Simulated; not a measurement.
**TiO2: interstitial B**

Aim: put interstitial B into a supercell of TiO2, relax it, and see where its spin, its levels and any extra charge sit.

Program: an electronic-structure code. Level of theory: DFT PBE, scalar-relativistic, plane waves, PAW. These are calculated values, not measurements.

## 1. Starting point

Symmetry: I4_1/amd, No. 141, tetragonal system. The conventional cell has a = 3.784 Å, b = 3.784 Å, c = 9.515 Å, α = 90.00°, β = 90.00°, γ = 90.00°. Ti (site symmetry -4m2) is surrounded by 6 O at 1.93 to 1.98 Å. O (site symmetry 2mm) has 3 Ti at 1.93 to 1.98 Å as nearest neighbours.

Structure file:

```
Ti O
1.0
     5.67630   -1.89210   -4.75730
    -1.89210    5.67630   -4.75730
     7.56840    7.56840    0.00000
Ti O
16 32
Direct
  0.00000 0.00000 0.00000
  0.50000 0.50000 0.00000
  0.75000 0.25000 0.25000
  0.25000 0.75000 0.25000
  0.50000 0.50000 0.50000
  0.00000 0.00000 0.50000
  0.25000 0.75000 0.75000
  0.75000 0.25000 0.75000
  0.62500 0.87500 0.25000
  0.12500 0.37500 0.25000
  0.37500 0.12500 0.50000
  0.87500 0.62500 0.50000
  0.12500 0.37500 0.75000
  0.62500 0.87500 0.75000
  0.87500 0.62500 0.00000
  0.37500 0.12500 0.00000
  0.79190 0.79190 0.10405
  0.29190 0.29190 0.10405
  0.54190 0.04190 0.35405
  0.04190 0.54190 0.35405
  0.29190 0.29190 0.60405
  0.79190 0.79190 0.60405
  0.04190 0.54190 0.85405
  0.54190 0.04190 0.85405
  0.41690 0.66690 0.35405
  0.91690 0.16690 0.35405
  0.16690 0.91690 0.60405
  0.66690 0.41690 0.60405
  0.91690 0.16690 0.85405
  0.41690 0.66690 0.85405
  0.66690 0.41690 0.10405
  0.16690 0.91690 0.10405
  0.83310 0.08310 0.14595
  0.33310 0.58310 0.14595
  0.58310 0.33310 0.39595
  0.08310 0.83310 0.39595
  0.33310 0.58310 0.64595
  0.83310 0.08310 0.64595
  0.08310 0.83310 0.89595
  0.58310 0.33310 0.89595
  0.20810 0.20810 0.39595
  0.70810 0.70810 0.39595
  0.95810 0.45810 0.64595
  0.45810 0.95810 0.64595
  0.70810 0.70810 0.89595
  0.20810 0.20810 0.89595
  0.45810 0.95810 0.14595
  0.95810 0.45810 0.14595
```

The runs take a perfect supercell of 48 atoms; the defect goes to fractional position (0.083, 0.167, 0.083).

## 2. The perfect supercell

Contents of input.yaml:

```yaml
crystal:
  lattice:
    - [5.6763, -1.8921, -4.7573]
    - [-1.8921, 5.6763, -4.7573]
    - [7.5684, 7.5684, 0.0]
  atoms:
    - { symbol: Ti, position: [0.0, 0.0, 0.0] }
    - { symbol: Ti, position: [0.5, 0.5, 0.0] }
    - { symbol: Ti, position: [0.75, 0.25, 0.25] }
    - { symbol: Ti, position: [0.25, 0.75, 0.25] }
    - { symbol: Ti, position: [0.5, 0.5, 0.5] }
    - { symbol: Ti, position: [0.0, 0.0, 0.5] }
    - { symbol: Ti, position: [0.25, 0.75, 0.75] }
    - { symbol: Ti, position: [0.75, 0.25, 0.75] }
    - { symbol: Ti, position: [0.625, 0.875, 0.25] }
    - { symbol: Ti, position: [0.125, 0.375, 0.25] }
    - { symbol: Ti, position: [0.375, 0.125, 0.5] }
    - { symbol: Ti, position: [0.875, 0.625, 0.5] }
    - { symbol: Ti, position: [0.125, 0.375, 0.75] }
    - { symbol: Ti, position: [0.625, 0.875, 0.75] }
    - { symbol: Ti, position: [0.875, 0.625, 0.0] }
    - { symbol: Ti, position: [0.375, 0.125, 0.0] }
    - { symbol: O, position: [0.7919, 0.7919, 0.10405] }
    - { symbol: O, position: [0.2919, 0.2919, 0.10405] }
    - { symbol: O, position: [0.5419, 0.0419, 0.35405] }
    - { symbol: O, position: [0.0419, 0.5419, 0.35405] }
    - { symbol: O, position: [0.2919, 0.2919, 0.60405] }
    - { symbol: O, position: [0.7919, 0.7919, 0.60405] }
    - { symbol: O, position: [0.0419, 0.5419, 0.85405] }
    - { symbol: O, position: [0.5419, 0.0419, 0.85405] }
    - { symbol: O, position: [0.4169, 0.6669, 0.35405] }
    - { symbol: O, position: [0.9169, 0.1669, 0.35405] }
    - { symbol: O, position: [0.1669, 0.9169, 0.60405] }
    - { symbol: O, position: [0.6669, 0.4169, 0.60405] }
    - { symbol: O, position: [0.9169, 0.1669, 0.85405] }
    - { symbol: O, position: [0.4169, 0.6669, 0.85405] }
    - { symbol: O, position: [0.6669, 0.4169, 0.10405] }
    - { symbol: O, position: [0.1669, 0.9169, 0.10405] }
    - { symbol: O, position: [0.8331, 0.0831, 0.14595] }
    - { symbol: O, position: [0.3331, 0.5831, 0.14595] }
    - { symbol: O, position: [0.5831, 0.3331, 0.39595] }
    - { symbol: O, position: [0.0831, 0.8331, 0.39595] }
    - { symbol: O, position: [0.3331, 0.5831, 0.64595] }
    - { symbol: O, position: [0.8331, 0.0831, 0.64595] }
    - { symbol: O, position: [0.0831, 0.8331, 0.89595] }
    - { symbol: O, position: [0.5831, 0.3331, 0.89595] }
    - { symbol: O, position: [0.2081, 0.2081, 0.39595] }
    - { symbol: O, position: [0.7081, 0.7081, 0.39595] }
    - { symbol: O, position: [0.9581, 0.4581, 0.64595] }
    - { symbol: O, position: [0.4581, 0.9581, 0.64595] }
    - { symbol: O, position: [0.7081, 0.7081, 0.89595] }
    - { symbol: O, position: [0.2081, 0.2081, 0.89595] }
    - { symbol: O, position: [0.4581, 0.9581, 0.14595] }
    - { symbol: O, position: [0.9581, 0.4581, 0.14595] }
basis:
  ecutwfc: 420
  fft_grid_basis: typed
kpoints:
  mp_grid: { grid: [2, 2, 1] }
hamiltonian:
  xc: pbe
  pseudopotentials: { kind: paw }
scf:
  occupations: { method: gaussian, width: 0.05 }
output:
  forces: true
  stress: false
  eigenvalues: true
  bader: false
  write_density: true
  volumetric_format: npy
```

The run is started by

```sh
dft run input.yaml --threads 4 --pin off --max-ram 10240MiB --backend cpu --events-out ev --progress --plain --runs-dir out
```

The program printed, cut to the lines that bear on the results:

```text
Warning: RAYON_NUM_THREADS=4 ignored (pool sized by the plan → 4); use --threads N
[...]
Pseudopotentials: kind: paw
Pseudopotential: Ti, paw, valence charge 12, recommended cutoff 420 eV (normal), Ti.paw
Pseudopotential: O, paw, valence charge 6, recommended cutoff 420 eV (normal), O.paw
Functional definition: PBE
[...]
Crystal: 48 atoms, lattice volume = 545.003 Å³
Basis set: ecut = 420 eV, 10631 PW (Γ), exchange–correlation on 108×108×144 points (8 copies of the dense FFT grid, shifted against one another)
Bands: 240, of which v1, the nominal top of the filled ones, is band 192 counted from 1 (191 counted from 0)
Symmetry: 32 space group operations
[...]
SCF iter   7: F=-58219.682374 eV  HF=-58219.682374 eV  |F-HF|=3.10e-8  |Δ(HF+E_count)|=   9.01e-7  Δρ=2.09e-6  dr2=2.04e-8  ethr=2.60e-11  ⟨swp⟩=8.3  Hψ=2583  notcnv=0
[...]
SCF converged after 7 iterations
Free energy (F): -58219.682374 eV
[...]
E sigma→0 (E₀):  -58219.682374 eV
Fermi energy:    8.374010 eV
[...]
--- Forces (eV/Å), atoms counted from 1 ---
  atom   1  Ti    -0.00000008     0.00000008    -0.00000000
  atom   2  Ti    -0.00000008     0.00000008    -0.00000000
  atom   3  Ti    -0.00000008     0.00000008    -0.00000000
  atom   4  Ti    -0.00000008     0.00000008    -0.00000000
  atom   5  Ti    -0.00000008     0.00000008    -0.00000000
  atom   6  Ti    -0.00000008     0.00000008    -0.00000000
  atom   7  Ti    -0.00000008     0.00000008    -0.00000000
  atom   8  Ti    -0.00000008     0.00000008    -0.00000000
[...]
--- Band table (eV) ---
[...]
```

Run time: 6.3 s. Hardware: 4 threads of Arm Neoverse V2, shared host; peak memory 2 GiB.

## 3. Relaxing the defect cell


Contents of input.yaml:

```yaml
crystal:
  lattice:
    - [5.6763, -1.8921, -4.7573]
    - [-1.8921, 5.6763, -4.7573]
    - [7.5684, 7.5684, 0.0]
  atoms:
    - { symbol: Ti, position: [-0.0061862253, -0.0009665798, 0.00144373], spin: 0.5 }
    - { symbol: Ti, position: [0.5, 0.5, 0.0] }
    - { symbol: Ti, position: [0.7529938979, 0.2485307627, 0.2461322031] }
    - { symbol: Ti, position: [0.25, 0.75, 0.25] }
    - { symbol: Ti, position: [0.5, 0.5, 0.5] }
    - { symbol: Ti, position: [0.0, 0.0, 0.5] }
    - { symbol: Ti, position: [0.25, 0.75, 0.75] }
    - { symbol: Ti, position: [0.75, 0.25, 0.75] }
    - { symbol: Ti, position: [0.625, 0.875, 0.25] }
    - { symbol: Ti, position: [0.1269609442, 0.3778045376, 0.2500577834] }
    - { symbol: Ti, position: [0.375, 0.125, 0.5] }
    - { symbol: Ti, position: [0.875, 0.625, 0.5] }
    - { symbol: Ti, position: [0.125, 0.375, 0.75] }
    - { symbol: Ti, position: [0.625, 0.875, 0.75] }
    - { symbol: Ti, position: [0.875, 0.625, 0.0] }
    - { symbol: Ti, position: [0.373296704, 0.1224876611, -0.000721634] }
    - { symbol: O, position: [0.7919, 0.7919, 0.10405] }
    - { symbol: O, position: [0.2928654893, 0.2931412383, 0.1031109795], spin: 0.5 }
    - { symbol: O, position: [0.5419, 0.0419, 0.35405] }
    - { symbol: O, position: [0.0419, 0.5419, 0.35405] }
    - { symbol: O, position: [0.2919, 0.2919, 0.60405] }
    - { symbol: O, position: [0.7919, 0.7919, 0.60405] }
    - { symbol: O, position: [0.0506995273, 0.5405725165, 0.8448371839] }
    - { symbol: O, position: [0.5419, 0.0419, 0.85405] }
    - { symbol: O, position: [0.4169, 0.6669, 0.35405] }
    - { symbol: O, position: [0.9107715616, 0.1599072272, 0.35978359] }
    - { symbol: O, position: [0.1669, 0.9169, 0.60405] }
    - { symbol: O, position: [0.6669, 0.4169, 0.60405] }
    - { symbol: O, position: [0.9206226367, 0.1664560009, 0.848038529] }
    - { symbol: O, position: [0.4169, 0.6669, 0.85405] }
    - { symbol: O, position: [0.6669, 0.4169, 0.10405] }
    - { symbol: O, position: [0.1648905549, 0.9159272619, 0.1029221944], spin: 0.5 }
    - { symbol: O, position: [0.8342615572, 0.0838272547, 0.1495974382], spin: 0.5 }
    - { symbol: O, position: [0.3331, 0.5831, 0.14595] }
    - { symbol: O, position: [0.5831, 0.3331, 0.39595] }
    - { symbol: O, position: [0.0831, 0.8331, 0.39595] }
    - { symbol: O, position: [0.3331, 0.5831, 0.64595] }
    - { symbol: O, position: [0.8331, 0.0831, 0.64595] }
    - { symbol: O, position: [0.0831, 0.8331, 0.89595] }
    - { symbol: O, position: [0.5831, 0.3331, 0.89595] }
    - { symbol: O, position: [0.2081, 0.2081, 0.39595] }
    - { symbol: O, position: [0.7081, 0.7081, 0.39595] }
    - { symbol: O, position: [0.9581, 0.4581, 0.64595] }
    - { symbol: O, position: [0.4581, 0.9581, 0.64595] }
    - { symbol: O, position: [0.7081, 0.7081, 0.89595] }
    - { symbol: O, position: [0.2040076973, 0.2039034509, 0.8930000646], spin: 0.5 }
    - { symbol: O, position: [0.4581, 0.9581, 0.14595] }
    - { symbol: O, position: [0.9578927797, 0.4643820114, 0.1444628879] }
    - { symbol: B, position: [0.0844082646, 0.171731839, 0.0855031494], spin: 0.5 }
magnetization:
  spin_polarized: true
basis:
  ecutwfc: 420
  fft_grid_basis: typed
kpoints:
  mp_grid: { grid: [2, 2, 1] }
hamiltonian:
  xc: pbe
  pseudopotentials: { kind: paw }
scf:
  occupations: { method: gaussian, width: 0.05 }
output:
  forces: true
  stress: false
  eigenvalues: false
  bader: false
  write_density: false
  volumetric_format: npy
  populations: true
relax:
  adjacent_minimum: "off"
  max_steps: 30
  f_tol: 0.05
```

The run is started by

```sh
dft run input.yaml --threads 4 --pin off --max-ram 10240MiB --backend cpu --events-out ev --progress --plain --runs-dir out
```

The program printed:

```text
settings of this run that can trade accuracy for cost: output.eigenvalues: false. Do not mix this run's numbers with those of runs without the same settings; the input reference describes each key
Warning: RAYON_NUM_THREADS=4 ignored (pool sized by the plan → 4); use --threads N
Engine: dft, aarch64-unknown-linux-gnu
[... 3 set-up lines as earlier in the session ...]
Pseudopotential: B, paw, valence charge 3, recommended cutoff 420 eV (normal), B.paw
[... 1 set-up line as earlier in the session ...]
  parameter kappa = 0.804
  parameter beta = 0.06672455060314922
  exchange = pbe_x(kappa = kappa, mu = beta*pi^2/3)
  correlation = pbe_c(beta = beta)
Crystal: 49 atoms, lattice volume = 545.003 Å³
Basis set: ecut = 420 eV, 10631 PW (Γ), exchange–correlation on 108×108×144 points (8 copies of the dense FFT grid, shifted against one another)
Bands: 244, of which v1, the nominal top of the filled ones, is band 194 counted from 1 (193 counted from 0)
Symmetry: 1 space group operations
Space group: P1 (ITA 1), of the structure as read, at distance tolerance 8.2e-5 Å
Magnetic group: BNS 1.1 (UNI 1), of the structure as read, at distance tolerance 8.2e-5 Å
k-points: 4
Non-local potential: Ti, projectors of the file, l = 0: 3, l = 1: 2, l = 2: 3, l = 3: 1
Non-local potential: O, projectors of the file, l = 0: 2, l = 1: 2, l = 2: 1
Non-local potential: B, projectors of the file, l = 0: 2, l = 1: 2, l = 2: 1
PAW form: soft (Blöchl's): semilocal exchange-correlation on the pseudo side does not see the compensation charge
PAW one-centre angular grid: Ti, 590 points (default); XC on 64 Gauss nodes
PAW one-centre angular grid: O, 110 points (default); XC on 64 Gauss nodes
PAW one-centre angular grid: B, 110 points (default); XC on 64 Gauss nodes
Initial density: superposition of atomic densities (chi_scale 0.1, normalization cell, long waves kept (reshape's long-wave potential 0.15 eV rms))
Starting moments: Σ|m| = 3 μB on 6 of 49 sites
Initial wavefunctions: pseudopotential atomic-orbital guess
Functional: x = pbe(κ = 0.804, μ = 0.2195149727645171), c = pbe(β = 0.06672455060314922)
SCF iter   1: F=—  HF=-58364.322242 eV  |F-HF|=—  |Δ(HF+E_count)|=         —  Δρ=3.76e-2 (↑3.76e-2 ↓3.42e-2)  dr2=3.15e1  dr2_m=5.73e-1  M=0.798 μB ∫|m|=1.167 μB  β_m=0.30  ethr=3.10e-3  ⟨swp⟩=4.6  Hψ=7308  notcnv=0  defer=12
Mixer restart at iter 1: flushing history
preconditioner: auto → Kerker (q_TF=auto, 2.577 Å⁻¹)  [metal: Δε(μ)=0.032 eV  Ē_g=9.855 eV  σ=0.050 eV  W_gap=0.35  n_scr=154 (ndim 8)  ℏωp=25.6 eV  f_vac=0.000  D(μ)=11.07/eV (n_scr^D=76)]
spin=Collinear: Kerker preconditioning applied to the charge; magnetization (m = ρ↑ − ρ↓) channel mixes plain (no charge-response kernel on spin).
SCF iter   2: F=—  HF=-58362.618347 eV  |F-HF|=—  |Δ(HF+E_count)|=    1.70e0  Δρ=2.34e-2 (↑2.28e-2 ↓2.34e-2)  dr2=1.34e1  dr2_m=2.52e-1  M=1.555 μB ∫|m|=1.657 μB  β_m=0.44  ethr=3.10e-3  ⟨swp⟩=3.0  Hψ=3737  notcnv=0  defer=343
preconditioner: auto → Resta (q_TF=auto, 2.577 Å⁻¹)  ε∞=7.9  [insulator: Δε(μ)=0.062 eV  Ē_g=9.743 eV  σ=0.050 eV  W_gap=0.62  n_scr=154 (ndim 8)  ℏωp=25.6 eV  f_vac=0.000  D(μ)=6.34/eV (n_scr^D=32)  ε∞_Penn≈7.9]
spin=Collinear: Resta preconditioning applied to the charge; magnetization (m = ρ↑ − ρ↓) channel mixes plain (no charge-response kernel on spin).
SCF iter   3: F=—  HF=-58365.669190 eV  |F-HF|=—  |Δ(HF+E_count)|=    3.05e0  Δρ=1.66e-2 (↑1.66e-2 ↓1.66e-2)  dr2=8.70e0  dr2_m=8.83e-2  M=1.589 μB ∫|m|=1.679 μB  β_m=0.53  ethr=3.10e-3  ⟨swp⟩=2.0  Hψ=2751  notcnv=0  defer=343
SCF iter   4: F=—  HF=-58367.725459 eV  |F-HF|=—  |Δ(HF+E_count)|=    2.06e0  Δρ=9.40e-3 (↑9.40e-3 ↓8.24e-3)  dr2=2.25e0  dr2_m=4.55e-2  M=1.432 μB ∫|m|=1.521 μB  β_m=0.60  ethr=2.25e-3  ⟨swp⟩=2.0  Hψ=3078  notcnv=0  defer=350
[... 128 lines left out ...]
    - { symbol: O, position: [0.04264779054180082, 0.5327980210166139, 0.36614463133844144] }
    - { symbol: O, position: [0.28540656456882507, 0.2768964389252192, 0.6095992471024136] }
    - { symbol: O, position: [0.7929857282508024, 0.7881698052663975, 0.6051373230979997] }
    - { symbol: O, position: [0.036682368576634206, 0.5305150314052344, 0.8645443878369602] }
    - { symbol: O, position: [0.5393740872970236, 0.03683276171926353, 0.8502956394975454] }
    - { symbol: O, position: [0.4024755932844052, 0.6570648517440841, 0.36367900543291143] }
    - { symbol: O, position: [0.9081070161095197, 0.17300894035016995, 0.36405021875320026] }
    - { symbol: O, position: [0.17046936078081165, 0.9089626344022124, 0.598757703082127] }
    - { symbol: O, position: [0.6610709871787515, 0.40986686346482, 0.6122279390892433] }
    - { symbol: O, position: [0.9217763178109946, 0.16159085617426489, 0.8522192370470585] }
    - { symbol: O, position: [0.41581339936310724, 0.6631053528598709, 0.8529731078881883] }
    - { symbol: O, position: [0.6625773203567658, 0.4200935878191227, 0.10851286102944885] }
    - { symbol: O, position: [0.17468562502463958, 0.9058128352855412, 0.09426596122721426] }
    - { symbol: O, position: [0.9269849361122207, 0.16571226247526494, 0.10746259743252295] }
    - { symbol: O, position: [0.33098394134135967, 0.5679319156000665, 0.14865392797346513] }
    - { symbol: O, position: [0.5786749249090228, 0.33119903918827376, 0.39935858039330985] }
    - { symbol: O, position: [0.0755738308084703, 0.8383843628916352, 0.38821181775501773] }
    - { symbol: O, position: [0.32894513272226944, 0.5754177896510745, 0.6494976953156109] }
    - { symbol: O, position: [0.8370379830618166, 0.08015383352036654, 0.6478186148252976] }
    - { symbol: O, position: [0.08384061837415657, 0.8325986863651106, 0.889283159802077] }
    - { symbol: O, position: [0.5802452540419636, 0.32132095579919695, 0.9099575213863819] }
    - { symbol: O, position: [0.220165520498636, 0.20041235599982268, 0.38609994094787076] }
    - { symbol: O, position: [0.7051622852129124, 0.695900971933619, 0.399575350807605] }
    - { symbol: O, position: [0.9543645998516571, 0.4601047980478038, 0.6492106636908916] }
    - { symbol: O, position: [0.4630511807839408, 0.9510383964253433, 0.638963079837098] }
    - { symbol: O, position: [0.7047913176647139, 0.7096848241533332, 0.8980003629407047] }
    - { symbol: O, position: [0.20667104322087376, 0.2227238891405347, 0.9068824687283107] }
    - { symbol: O, position: [0.4546175259954587, 0.9535875937398349, 0.1510100945347782] }
    - { symbol: O, position: [0.946850952977556, 0.48309696390651075, 0.15884251251810066] }
    - { symbol: B, position: [0.10913861286957491, 0.24691427990954637, 0.03844553396445115] }
--- Löwdin populations: 49 sites ---
  site symbol       q [e]    m [muB]
     0     Ti     10.7024    -0.0000
     1     Ti     10.6822    -0.0000
     2     Ti     10.6934    -0.0000
     3     Ti     10.6965    -0.0000
     4     Ti     10.7047    -0.0000
     5     Ti     10.6866    -0.0000
     6     Ti     10.6933    -0.0000
     7     Ti     10.6858    -0.0000
     8     Ti     10.7071     0.0000
     9     Ti     10.7048    -0.0000
    10     Ti     10.6783    -0.0000
    11     Ti     10.7010     0.0000
    12     Ti     10.6971    -0.0000
    13     Ti     10.6973    -0.0000
    14     Ti     10.7008     0.0000
    15     Ti     10.7050    -0.0000
    16      O      6.6273    -0.0000
    17      O      6.5823    -0.0000
    18      O      6.6592     0.0000
    19      O      6.5991    -0.0000
    20      O      6.6406     0.0000
    21      O      6.6173    -0.0000
    22      O      6.6490    -0.0000
    23      O      6.6018     0.0000
    24      O      6.6081    -0.0000
    25      O      6.6311     0.0000
    26      O      6.6406     0.0000
    27      O      6.6348     0.0000
    28      O      6.6407     0.0000
    29      O      6.6436     0.0000
    30      O      6.6383    -0.0000
    31      O      6.6576     0.0000
    32      O      6.5793    -0.0000
    33      O      6.6528     0.0000
    34      O      6.6092     0.0000
    35      O      6.6383     0.0000
    36      O      6.6223     0.0000
    37      O      6.6361     0.0000
    38      O      6.6036    -0.0000
    39      O      6.6547     0.0000
    40      O      6.6446     0.0000
    41      O      6.6317    -0.0000
    42      O      6.6049    -0.0000
    43      O      6.6366     0.0000
    44      O      6.6173    -0.0000
    45      O      6.5742    -0.0000
    46      O      6.6253     0.0000
    47      O      6.6448    -0.0000
    48      B      2.5017    -0.0000
  spilling = 0.003398 (of n_electrons = 387.000000)
settings of this run that can trade accuracy for cost: output.eigenvalues: false. Do not mix this run's numbers with those of runs without the same settings; the input reference describes each key
```

It took 12 min on 4 threads of Arm Neoverse V2, shared host; peak memory 3 GiB.

| step | energy from step 1 (eV) | largest force component (eV/Å) |
| --- | --- | --- |
| 1 | 0.000 | 3.240 |
| 2 | -0.958 | 2.339 |
| 3 | -2.574 | 3.295 |
| 4 | -3.554 | 3.910 |
| 5 | -4.370 | 2.619 |
| 6 | -5.103 | 1.008 |
| 7 | -5.586 | 1.625 |
| 8 | -5.877 | 1.053 |
| 9 | -6.130 | 1.127 |
| 10 | -6.375 | 0.964 |
| 11 | -6.624 | 1.324 |
| 12 | -6.732 | 0.559 |
| 13 | -6.786 | 0.083 |
| 14 | -6.788 | 0.085 |
| 15 | -6.789 | 0.014 |

(Continued in part 2 of 4.)
